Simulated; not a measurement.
The system is CaMg.

```
Ca Mg
1.0
     3.66812    0.00000    0.00000
    -1.83406    3.17668    0.00000
     0.00000    0.00000    5.62230
Ca Mg
1 1
Direct
  0.00000 0.00000 0.50000
  0.66667 0.33333 0.00000
```

The cell comes from a database or a generator and needn't be the stable form of this composition.

```yaml
Program: an electronic-structure code
Task: single point
Functional: PBE
Potentials_or_basis: built-in PAW
Cutoff: "420 eV (not typed: the program's choice for these potentials)"
k_mesh: 8 × 8 × 5
Occupations: fermi-dirac, width 0.05 eV
Spin: no spin polarisation
```

On this cell: pressure 0.1 GPa; largest force under 0.003 eV/Å; band gap on the k mesh none (metal or under the smearing width).

The same run follows on a disturbed copy (atoms moved at random, drawn with an rms of 0.05 Å):

```xyz
2
Lattice="3.6681 0.0000 0.0000 -1.8341 3.1767 0.0000 0.0000 0.0000 5.6223" Properties=species:S:1:pos:R:3 pbc="T T T"
Ca   -0.0240   -0.0131    2.8032
Mg    1.8160    1.0307   -0.0310
```

What changes?

The energy (extrapolated to zero smearing) moves by +0.3 meV/atom; pressure 0.1 GPa; largest force 0.047 eV/Å; band gap on the k mesh none (metal or under the smearing width).

Forces in eV/Å, atoms in the order of the input:
```
Ca   0.004 -0.011 -0.045
Mg  -0.004  0.011  0.045
```

Stress tensor (GPa, compression positive):
```
 0.22 -0.02  0.00
-0.02  0.11  0.00
 0.00  0.00 -0.08
```

Timing: of two timed runs behind this (PBE single point; inputs of 2 atoms), the shorter took 1.4 s of wall time and the longer 6 s, on 2 threads of Arm Neoverse V1. Launch command: `dft run input.yaml --threads 2 --pin off --max-ram 5120MiB --backend cpu --events-out ev --progress --plain --runs-dir out`. The hosts were shared, and the program was a development build.
